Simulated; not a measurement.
# ZrO2: the cell at several levels of theory, part 3 of 3

Plane waves. The steps go on from the part before.

## 4. Relaxation with PBEsol

The cell of step 2 is the starting point.

input.yaml

```yaml
crystal:
  lattice:
    - [5.3237960104, 0.0, 0.0]
    - [0.0, 5.0981295336, 0.0]
    - [0.0, 0.0, 5.1279033412]
  atoms:
    - { symbol: Zr, position: [0.0306054228, 0.7342344692, 0.7498984643] }
    - { symbol: Zr, position: [0.5306054228, 0.2657655308, 0.7498984643] }
    - { symbol: Zr, position: [0.9693945772, 0.2657655308, 0.2498984643] }
    - { symbol: Zr, position: [0.4693945772, 0.7342344692, 0.2498984643] }
    - { symbol: O, position: [0.226003723, 0.4653952805, 0.501491123] }
    - { symbol: O, position: [0.3644663818, 0.9349518125, 0.6046114026] }
    - { symbol: O, position: [0.8644663818, 0.0650481875, 0.6046114026] }
    - { symbol: O, position: [0.726003723, 0.5346047195, 0.501491123] }
    - { symbol: O, position: [0.1355336182, 0.9349518125, 0.1046114026] }
    - { symbol: O, position: [0.773996277, 0.5346047195, 0.001491123] }
    - { symbol: O, position: [0.6355336182, 0.0650481875, 0.1046114026] }
    - { symbol: O, position: [0.273996277, 0.4653952805, 0.001491123] }
kpoints:
  mp_grid: { grid: [4, 4, 4] }
hamiltonian:
  xc: pbesol
scf:
  occupations: { method: fermi_dirac, width: 0.02 }
relax:
  f_tol: 0.005
  cell: {}
```

Log:

```text
Engine: dft, x86_64-unknown-linux-gnu
Pseudopotentials: kind: paw
Pseudopotential: Zr, paw, valence charge 12, recommended cutoff 420 eV (normal), Zr.paw
Pseudopotential: O, paw, valence charge 6, recommended cutoff 420 eV (normal), O.paw
Functional definition: PBEsol
  exchange = pbesol_x
  correlation = pbesol_c
Crystal: 12 atoms, lattice volume = 139.178 Å³
Basis set: ecut = 420 eV, 2709 PW (Γ), exchange–correlation on 72×72×72 points (8 copies of the dense FFT grid, shifted against one another)
Bands: 60, of which v1, the nominal top of the filled ones, is band 48 counted from 1 (47 counted from 0)
Symmetry: 4 space group operations
Space group: Pca21 (ITA 29), of the structure as read, at distance tolerance 5.2e-5 Å
k-points: 27 of 64 (time reversal used)
Non-local potential: Zr, projectors of the file, l = 0: 3, l = 1: 2, l = 2: 2, l = 3: 2
Non-local potential: O, projectors of the file, l = 0: 2, l = 1: 2, l = 2: 1
PAW form: soft (Blöchl's): semilocal exchange-correlation on the pseudo side does not see the compensation charge
PAW frozen core: Zr, regenerated for the run's functional, and the local potential with it (the file was generated under x = pbe(κ = 0.804, μ = 0.2195149727645171), c = pbe(β = 0.06672455060314922))
PAW frozen core: O, regenerated for the run's functional, and the local potential with it (the file was generated under x = pbe(κ = 0.804, μ = 0.2195149727645171), c = pbe(β = 0.06672455060314922))
PAW one-centre angular grid: Zr, 590 points (default); XC on 64 Gauss nodes
PAW one-centre angular grid: O, 110 points (default); XC on 64 Gauss nodes
Initial density: superposition of atomic densities (neutral atoms: chi_scale 0, normalization atom), corrected by the library's trained network
Initial wavefunctions: pseudopotential atomic-orbital guess
Functional: x = pbesol(κ = 0.804, μ = 0.12345679012345678), c = pbesol(β = 0.046)
SCF iter   1: F=—  HF=-21022.870202 eV  |F-HF|=—  |Δ(HF+E_count)|=         —  Δρ=1.81e-2  dr2=3.80e-1  ethr=1.77e-3  ⟨swp⟩=6.7  Hψ=6177  notcnv=0
preconditioner: auto → Resta (q_TF=auto, 2.565 Å⁻¹)  ε∞=4.2  [insulator: Δε(μ)=3.636 eV  Ē_g=16.394 eV  σ=0.020 eV  W_gap=1.00  n_scr=32 (ndim 8)  ℏωp=29.5 eV  f_vac=0.007  D(μ)=0.00/eV (n_scr^D=0)  ε∞_Penn≈4.2]
SCF iter   2: F=—  HF=-21022.784979 eV  |F-HF|=—  |Δ(HF+E_count)|=   8.52e-2  Δρ=5.04e-3  dr2=2.34e-2  ethr=3.96e-4  ⟨swp⟩=2.0  Hψ=2926  notcnv=0  defer=108
SCF iter   3: F=—  HF=-21022.780427 eV  |F-HF|=—  |Δ(HF+E_count)|=   4.55e-3  Δρ=1.77e-3  dr2=3.07e-3  ethr=2.43e-5  ⟨swp⟩=2.0  Hψ=2592  notcnv=0  defer=108
SCF iter   4: F=—  HF=-21022.780370 eV  |F-HF|=—  |Δ(HF+E_count)|=   5.65e-5  Δρ=3.25e-4  dr2=1.32e-4  ethr=3.20e-6  ⟨swp⟩=2.0  Hψ=2803  notcnv=0  defer=108
SCF iter   5: F=—  HF=-21022.780165 eV  |F-HF|=—  |Δ(HF+E_count)|=   2.05e-4  Δρ=2.72e-4  dr2=9.41e-5  ethr=1.38e-7  ⟨swp⟩=2.0  Hψ=2354  notcnv=0  defer=108
SCF iter   6: F=—  HF=-21022.780375 eV  |F-HF|=—  |Δ(HF+E_count)|=   2.10e-4  Δρ=4.04e-5  dr2=1.76e-6  ethr=9.80e-8  ⟨swp⟩=2.0  Hψ=2251  notcnv=0  defer=108
SCF iter   7: F=—  HF=-21022.780376 eV  |F-HF|=—  |Δ(HF+E_count)|=   1.07e-6  Δρ=9.49e-6  dr2=1.23e-7  ethr=1.83e-9  ⟨swp⟩=2.0  Hψ=2341  notcnv=0  defer=108
SCF iter   8: F=-21022.780376 eV  HF=-21022.780376 eV  |F-HF|=2.89e-9  |Δ(HF+E_count)|=   1.16e-7  Δρ=1.72e-6  dr2=4.08e-9  ethr=1.04e-10  ⟨swp⟩=3.9  Hψ=4442  notcnv=0
SCF 1 converged in 8 iterations: F = -21022.780376 eV  dr2 = 4.08e-9
relax step   1: F+E_penalty+E_count = -21022.78037639 eV  Δ(F+E_penalty+E_count) = +0.000e0 eV  max|allowed force component| = 5.351e-2 eV/Å  Δτ_max = 0.0000 Å  P = -6.761 GPa  Ω = 139.178 Å³  (8 SCF iters, dr2 threshold 1.00e-7 eV, accepted)
Crystal: 12 atoms, lattice volume = 134.011 Å³
Basis set: ecut = 420 eV, 2605 PW (Γ), exchange–correlation on 72×72×72 points (8 copies of the dense FFT grid, shifted against one another)
Initial density: handed on by an earlier stage of this run
Initial wavefunctions: those handed on with the density
iter 1 solved again at ethr=3.49e-5 eV; its pass at ethr=3.10e-3 eV (dr2=3.35e-2 eV) is discarded
SCF iter   1: F=—  HF=-21022.894604 eV  |F-HF|=—  |Δ(HF+E_count)|=         —  Δρ=5.59e-3  dr2=3.38e-2  ethr=3.49e-5  ⟨swp⟩=1.6  Hψ=7652  notcnv=0
preconditioner: auto → Resta (q_TF=auto, 2.581 Å⁻¹)  ε∞=4.2  [insulator: Δε(μ)=3.919 eV  Ē_g=16.731 eV  σ=0.020 eV  W_gap=1.00  n_scr=32 (ndim 8)  ℏωp=30.1 eV  f_vac=0.000  D(μ)=0.00/eV (n_scr^D=0)  ε∞_Penn≈4.2]
SCF iter   2: F=—  HF=-21022.886378 eV  |F-HF|=—  |Δ(HF+E_count)|=   8.23e-3  Δρ=1.86e-3  dr2=5.41e-3  ethr=3.49e-5  ⟨swp⟩=2.0  Hψ=2807  notcnv=0
SCF iter   3: F=—  HF=-21022.885442 eV  |F-HF|=—  |Δ(HF+E_count)|=   9.36e-4  Δρ=1.01e-3  dr2=1.67e-3  ethr=5.63e-6  ⟨swp⟩=2.0  Hψ=2558  notcnv=0
SCF iter   4: F=—  HF=-21022.885305 eV  |F-HF|=—  |Δ(HF+E_count)|=   1.37e-4  Δρ=2.15e-4  dr2=5.66e-5  ethr=1.74e-6  ⟨swp⟩=2.7  Hψ=2776  notcnv=0
SCF iter   5: F=—  HF=-21022.885262 eV  |F-HF|=—  |Δ(HF+E_count)|=   4.26e-5  Δρ=8.23e-5  dr2=7.71e-6  ethr=5.90e-8  ⟨swp⟩=2.0  Hψ=2278  notcnv=0
SCF iter   6: F=—  HF=-21022.885262 eV  |F-HF|=—  |Δ(HF+E_count)|=   1.63e-7  Δρ=4.16e-5  dr2=1.88e-6  ethr=1.25e-9  ⟨swp⟩=4.9  Hψ=5239  notcnv=0
SCF iter   7: F=-21022.885262 eV  HF=-21022.885262 eV  |F-HF|=4.54e-8  |Δ(HF+E_count)|=   1.29e-7  Δρ=1.39e-5  dr2=2.12e-7  ethr=1.25e-9  ⟨swp⟩=4.0  Hψ=4504  notcnv=0
SCF 2 converged in 7 iterations: F = -21022.885262 eV  dr2 = 2.12e-7
relax step   2: F+E_penalty+E_count = -21022.88526193 eV  Δ(F+E_penalty+E_count) = -1.049e-1 eV  max|allowed force component| = 7.801e-2 eV/Å  Δτ_max = 0.0093 Å  P = +2.122 GPa  Ω = 134.011 Å³  energy of the carried Pulay correction = +2.374e-2 eV  (7 SCF iters, dr2 threshold 1.20e-6 eV, accepted)
Crystal: 12 atoms, lattice volume = 135.098 Å³
Basis set: ecut = 420 eV, 2621 PW (Γ), exchange–correlation on 72×72×72 points (8 copies of the dense FFT grid, shifted against one another)
iter 1 solved again at ethr=2.25e-6 eV; its pass at ethr=3.10e-3 eV (dr2=2.16e-3 eV) is discarded
SCF iter   1: F=—  HF=-21022.888575 eV  |F-HF|=—  |Δ(HF+E_count)|=         —  Δρ=1.28e-3  dr2=1.78e-3  ethr=2.25e-6  ⟨swp⟩=2.7  Hψ=7694  notcnv=0
preconditioner: auto → Resta (q_TF=auto, 2.577 Å⁻¹)  ε∞=4.2  [insulator: Δε(μ)=3.891 eV  Ē_g=16.661 eV  σ=0.020 eV  W_gap=1.00  n_scr=32 (ndim 8)  ℏωp=30.0 eV  f_vac=0.001  D(μ)=0.00/eV (n_scr^D=0)  ε∞_Penn≈4.2]
SCF iter   2: F=—  HF=-21022.888269 eV  |F-HF|=—  |Δ(HF+E_count)|=   3.06e-4  Δρ=4.40e-4  dr2=3.06e-4  ethr=1.85e-6  ⟨swp⟩=2.0  Hψ=2483  notcnv=0
SCF iter   3: F=—  HF=-21022.888338 eV  |F-HF|=—  |Δ(HF+E_count)|=   6.92e-5  Δρ=2.40e-4  dr2=9.34e-5  ethr=3.19e-7  ⟨swp⟩=2.4  Hψ=2340  notcnv=0
SCF iter   4: F=—  HF=-21022.888324 eV  |F-HF|=—  |Δ(HF+E_count)|=   1.44e-5  Δρ=4.90e-5  dr2=3.13e-6  ethr=9.73e-8  ⟨swp⟩=3.0  Hψ=2881  notcnv=0
SCF iter   5: F=-21022.888325 eV  HF=-21022.888325 eV  |F-HF|=2.13e-7  |Δ(HF+E_count)|=   1.47e-6  Δρ=1.87e-5  dr2=4.00e-7  ethr=1.25e-9  ⟨swp⟩=4.0  Hψ=4907  notcnv=0
SCF 3 converged in 5 iterations: F = -21022.888325 eV  dr2 = 4.00e-7
relax step   3: F+E_penalty+E_count = -21022.88832518 eV  Δ(F+E_penalty+E_count) = -3.063e-3 eV  max|allowed force component| = 5.098e-2 eV/Å  Δτ_max = 0.0046 Å  P = +0.008 GPa  Ω = 135.098 Å³  energy of the carried Pulay correction = +1.867e-2 eV  (5 SCF iters, dr2 threshold 1.20e-6 eV, accepted)
[... 12 lines left out ...]
relax step   4: F+E_penalty+E_count = -21022.89215440 eV  Δ(F+E_penalty+E_count) = -3.829e-3 eV  max|allowed force component| = 4.818e-2 eV/Å  Δτ_max = 0.0222 Å  P = -0.027 GPa  Ω = 134.822 Å³  energy of the carried Pulay correction = +1.995e-2 eV  (7 SCF iters, dr2 threshold 1.62e-7 eV, accepted)
[... 9 lines left out ...]
relax step   5: F+E_penalty+E_count = -21022.89350964 eV  Δ(F+E_penalty+E_count) = -1.355e-3 eV  max|allowed force component| = 5.305e-2 eV/Å  Δτ_max = 0.0154 Å  P = -0.018 GPa  Ω = 134.741 Å³  energy of the carried Pulay correction = +2.033e-2 eV  (5 SCF iters, dr2 threshold 4.01e-7 eV, accepted)
[... 9 lines left out ...]
relax step   6: F+E_penalty+E_count = -21022.89412378 eV  Δ(F+E_penalty+E_count) = -6.141e-4 eV  max|allowed force component| = 6.889e-3 eV/Å  Δτ_max = 0.0039 Å  P = -0.001 GPa  Ω = 134.744 Å³  energy of the carried Pulay correction = +2.032e-2 eV  (5 SCF iters, dr2 threshold 1.89e-7 eV, accepted)
[... 9 lines left out ...]
relax step   7: F+E_penalty+E_count = -21022.89410764 eV  Δ(F+E_penalty+E_count) = +1.614e-5 eV  max|allowed force component| = 4.559e-4 eV/Å  Δτ_max = 0.0014 Å  P = +0.001 GPa  Ω = 134.751 Å³  energy of the carried Pulay correction = +2.028e-2 eV  (5 SCF iters, dr2 threshold 2.97e-9 eV, accepted)
[... 10 lines left out ...]
relax step   8: F+E_penalty+E_count = -21022.87714837 eV  Δ(F+E_penalty+E_count) = +1.696e-2 eV  max|allowed force component| = 9.099e-4 eV/Å  Δτ_max = 0.0000 Å  P = -0.230 GPa  Ω = 134.751 Å³  stress off target by 2.42e-1 GPa  SCF on the basis re-selected at this cell (its energy is not comparable with the rows above)  (6 SCF iters)
[... 9 lines left out ...]
relax step   9: F+E_penalty+E_count = -21022.87793100 eV  Δ(F+E_penalty+E_count) = -7.826e-4 eV  max|allowed force component| = 3.760e-4 eV/Å  Δτ_max = 0.0019 Å  P = -0.002 GPa  Ω = 134.606 Å³  energy of the carried Pulay correction = +6.710e-4 eV  (4 SCF iters, dr2 threshold 1.46e-7 eV, accepted)
iter 1 solved again at ethr=5.35e-9 eV; its pass at ethr=3.10e-3 eV (dr2=5.13e-6 eV) is discarded
SCF iter   1: F=—  HF=-21022.877165 eV  |F-HF|=—  |Δ(HF+E_count)|=         —  Δρ=1.48e-5  dr2=8.60e-8  ethr=5.35e-9  ⟨swp⟩=4.3  Hψ=11548  notcnv=0
SCF iter   2: F=—  HF=-21022.877168 eV  |F-HF|=—  |Δ(HF+E_count)|=   2.94e-6  Δρ=7.55e-6  dr2=3.21e-8  ethr=8.96e-11  ⟨swp⟩=2.0  Hψ=2790  notcnv=0
SCF iter   3: F=—  HF=-21022.877168 eV  |F-HF|=—  |Δ(HF+E_count)|=   2.09e-8  Δρ=3.20e-6  dr2=9.44e-9  ethr=3.34e-11  ⟨swp⟩=2.0  Hψ=2303  notcnv=0
SCF iter   4: F=—  HF=-21022.877168 eV  |F-HF|=—  |Δ(HF+E_count)|=  1.75e-10  Δρ=7.29e-7  dr2=5.55e-10  ethr=9.83e-12  ⟨swp⟩=2.0  Hψ=2461  notcnv=0
SCF iter   5: F=-21022.877168 eV  HF=-21022.877168 eV  |F-HF|=1.09e-11  |Δ(HF+E_count)|=  1.49e-10  Δρ=2.60e-7  dr2=7.36e-11  ethr=1.00e-12  ⟨swp⟩=4.6  Hψ=5610  notcnv=0
SCF 10 converged in 5 iterations: F = -21022.877168 eV  dr2 = 7.36e-11
relax step  10: F+E_penalty+E_count = -21022.87716832 eV  Δ(F+E_penalty+E_count) = +7.627e-4 eV  max|allowed force component| = 3.810e-4 eV/Å  Δτ_max = 0.0000 Å  P = -0.007 GPa  Ω = 134.606 Å³  stress off target by 9.24e-3 GPa  SCF on the basis re-selected at this cell (its energy is not comparable with the rows above)  (5 SCF iters)
basis re-selected at this cell: Δ(F+E_penalty+E_count) = +7.627e-4 eV, ΔP = -0.005 GPa vs the last step (what re-selecting the basis moved, of the pressure what is left beyond the Pulay correction that the steps carried, after the strain that the cell walked since its last selection, with what the two solves' SCF thresholds leave and, on support functions, any second-order correction that the steps lacked; it is no measure of the basis error at this ecutwfc). This SCF's stress stands 9.24e-3 GPa from its target on what of the cell is left free (relax.cell.stress_tol is 5.00e-2 GPa) and its largest allowed force component is 3.81e-4 eV/Å (relax.f_tol is 5.00e-3 eV/Å): within both
SCF converged after 5 iterations
Free energy (F): -21022.877168 eV
Harris-Foulkes:  -21022.877168 eV  (|F-HF|=1.09e-11)
Internal energy: -21022.877168 eV  (E = F + TS)
E sigma→0 (E₀):  -21022.877168 eV
Fermi energy:    13.123621 eV
--- Per-component energies (eV) ---
  E_band       = -297.611482
  E_kinetic    = 2746.216928
  E_local      = -4701.680453  (includes V_loc(G=0)·N_el)
  E_nonlocal   = 694.990499
  E_hartree    = 1544.912488
  E_xc         = -1234.188668
  E_vxc        = -1521.831495  (∫ρ·V_xc dr)
  E_paw        = -12814.334052  (= ΣΔE_a)
  E_vpaw       = -605.151528  (= ΣTr[D̂ρ^β])
  E_aug_tail   = 0.019849  (compensation charges beyond the density's cutoff)
  E_ewald      = -7259.758943
  E_core_change = 0.945185  (= ΣΔE_core)
  E_smearing   = -0.000000  (= −TS)
  E_closure    = 0.000000  (closes the sum)
  Σ components = -21022.877168   (vs F -21022.877168, Δ=0.00e0)
--- Forces (eV/Å), atoms counted from 1 ---
  atom   1  Zr    -0.00037899    -0.00010430     0.00002311
  atom   2  Zr    -0.00037899     0.00010430     0.00002311
  atom   3  Zr     0.00037899     0.00010430     0.00002311
  atom   4  Zr     0.00037899    -0.00010430     0.00002311
  atom   5  O      0.00038096    -0.00020591    -0.00007259
  atom   6  O      0.00010142    -0.00017914     0.00004981
  atom   7  O      0.00010142     0.00017914     0.00004981
  atom   8  O      0.00038096     0.00020591    -0.00007259
  atom   9  O     -0.00010142    -0.00017914     0.00004981
  atom  10  O     -0.00038096     0.00020591    -0.00007259
  atom  11  O     -0.00010142     0.00017914     0.00004981
  atom  12  O     -0.00038096    -0.00020591    -0.00007259
  max |Σ_I F_I| component: 1.34e-6 eV/Å
--- Stress (GPa, compression-positive) ---
       -0.008848       0.000000       0.000000
        0.000000      -0.002727       0.000000
        0.000000       0.000000      -0.009244
  P = ⅓ Tr σ = -0.0069 GPa (-0.069 kbar)
--- Band table (eV; the first three rows and the last of 27) ---
  k-point 0: bands = ["-36.2156", "-36.1499", "-36.1487", "-36.1447", "-14.9028", "-14.8998", "-14.8802", "-14.4514", "-14.3621", "-14.3432", "-14.3388", "-14.3014", "-14.2801", "-14.1539", "-14.1269", "-14.1142", "-6.4973", "-5.3666", "-5.2040", "-5.1765", "-4.4452", "-4.4216", "-4.3421", "-4.1393", "5.8939", "6.0363", "6.1392", "6.5429", "6.7514", "6.7823", "8.1729", "8.2087", "8.2552", "8.3792", "8.7352", "8.8740", "9.1157", "9.2230", "9.3042", "9.6578", "9.7141", "10.0124", "10.1501", "10.2690", "10.4158", "10.9448", "11.0852", "11.1955", "15.5896", "15.6224", "15.8222", "16.1477", "16.1848", "16.4946", "16.6382", "16.9604", "17.1720", "17.4034", "17.7020", "17.7587"]
  k-point 1: bands = ["-36.2052", "-36.1551", "-36.1497", "-36.1489", "-14.8316", "-14.8293", "-14.8132", "-14.5305", "-14.4152", "-14.3506", "-14.3473", "-14.3122", "-14.2471", "-14.2048", "-14.1789", "-14.1513", "-6.2193", "-5.3275", "-5.2126", "-5.1468", "-4.6015", "-4.4294", "-4.3587", "-4.2575", "6.0401", "6.1681", "6.4785", "6.6807", "6.8976", "7.3017", "7.7853", "7.7986", "8.1009", "8.3906", "8.4250", "8.9448", "9.0009", "9.0440", "9.1707", "9.5670", "9.7186", "9.8910", "10.1323", "10.3431", "10.4529", "10.8864", "10.9968", "11.0553", "15.2979", "15.6387", "15.7254", "16.0204", "16.4037", "16.6129", "16.6422", "16.6823", "17.4757", "17.7713", "17.8124", "17.8238"]
  k-point 2: bands = ["-36.1802", "-36.1802", "-36.1492", "-36.1492", "-14.6946", "-14.6946", "-14.6870", "-14.6870", "-14.4968", "-14.4968", "-14.3275", "-14.3275", "-14.2261", "-14.2261", "-14.2020", "-14.2020", "-5.5769", "-5.5769", "-5.2541", "-5.2541", "-4.5309", "-4.5309", "-4.3952", "-4.3952", "6.3043", "6.3043", "7.1716", "7.1716", "7.1838", "7.1838", "7.5514", "7.5514", "7.7945", "7.7945", "8.7331", "8.7331", "8.7458", "8.7458", "9.2344", "9.2344", "9.5668", "9.5668", "10.3402", "10.3402", "10.8419", "10.8419", "10.9278", "10.9278", "15.2203", "15.2203", "15.7668", "15.7668", "16.6869", "16.6869", "16.7072", "16.7072", "17.7817", "17.7817", "17.8633", "17.8633"]
  k-point 26: bands = ["-36.1646", "-36.1646", "-36.1646", "-36.1646", "-14.8757", "-14.8757", "-14.8757", "-14.8757", "-14.2387", "-14.2387", "-14.2387", "-14.2387", "-14.1870", "-14.1870", "-14.1870", "-14.1870", "-5.5872", "-5.5872", "-5.5872", "-5.5872", "-4.2987", "-4.2987", "-4.2987", "-4.2987", "7.0420", "7.0420", "7.0420", "7.0420", "7.2965", "7.2965", "7.2965", "7.2965", "8.4324", "8.4324", "8.4324", "8.4324", "9.1444", "9.1444", "9.1444", "9.1444", "9.7597", "9.7597", "9.7597", "9.7597", "10.3632", "10.3632", "10.3632", "10.3632", "15.2763", "15.2763", "15.2763", "15.2763", "16.3240", "16.3240", "16.3240", "16.3240", "17.3783", "17.3783", "17.3783", "17.3783"]
--- Relaxed structure (8 steps of the walk, 8 accepted, 2 SCFs on fresh bases) ---
  F+E_penalty+E_count = -21022.87716832 eV   max|allowed force component| = 3.810e-4 eV/Å   (the final SCF, on the basis selected at the relaxed cell)
  cell:  # Å, volume = 134.6057 Å³
    - [5.2567064473687415, 0.0, 0.0]
    - [0.0, 5.050086668222358, 0.0]
    - [0.0, 0.0, 5.0704996231879935]
  atoms:
    - { symbol: Zr, position: [0.03135770641844221, 0.7327817659439132, 0.7473179592808427] }
    - { symbol: Zr, position: [0.5313577064184422, 0.2672182340560868, 0.7473179592808427] }
    - { symbol: Zr, position: [0.968642293581558, 0.2672182340560868, 0.24731795928084263] }
    - { symbol: Zr, position: [0.4686422935815577, 0.7327817659439132, 0.24731795928084263] }
    - { symbol: O, position: [0.2320466384004547, 0.46181527980833675, 0.5000123440854616] }
    - { symbol: O, position: [0.367155351110692, 0.92996150473127, 0.6086706865336957] }
    - { symbol: O, position: [0.8671553511106921, 0.07003849526873007, 0.6086706865336957] }
    - { symbol: O, position: [0.7320466384004548, 0.5381847201916633, 0.5000123440854616] }
    - { symbol: O, position: [0.13284464888930803, 0.92996150473127, 0.10867068653369573] }
    - { symbol: O, position: [0.7679533615995453, 0.5381847201916633, 1.2344085461761803e-5] }
    - { symbol: O, position: [0.632844648889308, 0.07003849526873007, 0.10867068653369573] }
    - { symbol: O, position: [0.2679533615995453, 0.46181527980833675, 1.2344085461761803e-5] }
```

Run time: 30 s. Hardware: 1 × NVIDIA H100 80GB HBM3 with 2 threads of AMD EPYC 7R13 (Zen 3), shared host; peak host memory 1.2 GiB.

The path of the relaxation:

```tsv
step	energy change (meV/atom)	largest force (eV/Å)	pressure (GPa)	volume (Å³/atom)
1	0.0	0.0535	-6.76	11.598
2	-8.7	0.0780	2.12	11.168
3	-9.0	0.0510	0.01	11.258
4	-9.3	0.0482	-0.03	11.235
5	-9.4	0.0530	-0.02	11.228
6	-9.5	0.0069	0.00	11.229
7	-9.5	0.0005	0.00	11.229
8	-8.1	0.0009	-0.23	11.229
9	-8.1	0.0004	0.00	11.217
10	-8.1	0.0004	-0.01	11.217
```

Steps 8, 10 solve the same cell on a plane-wave basis chosen anew, so the energy can jump there without a move.

The table lists every geometry solved, with passes on a fresh basis, whose energies don't compare exactly with the rows above.

|  | before | after | change |
| --- | --- | --- | --- |
| a (Å) | 5.324 | 5.257 | -1.26 % |
| b (Å) | 5.098 | 5.050 | -0.94 % |
| c (Å) | 5.128 | 5.070 | -1.12 % |
| volume (Å³/atom) | 11.598 | 11.217 | -3.29 % |
| shortest distance (Å) | 2.045 | 2.035 | -0.50 % |
| space group | Pca2_1 | Pca2_1 | same |

## 5. The cells side by side

This closing draws on all 3 parts.

| level | a (Å) | b (Å) | c (Å) | volume (Å³/atom) | space group | SCF geometries |
| --- | --- | --- | --- | --- | --- | --- |
| PBE | 5.324 | 5.098 | 5.128 | 11.598 | Pca2_1 | 9 |
| r2SCAN | 5.287 | 5.073 | 5.098 | 11.393 | Pca2_1 | 7 |
| PBEsol | 5.257 | 5.050 | 5.070 | 11.217 | Pca2_1 | 10 |

**Reading.** The first relaxation changed the volume by +1.8 % from the start. PBEsol gives the smallest cell and PBE the largest; they differ by 3.4 % in volume, a mean of 1.1 % in length.
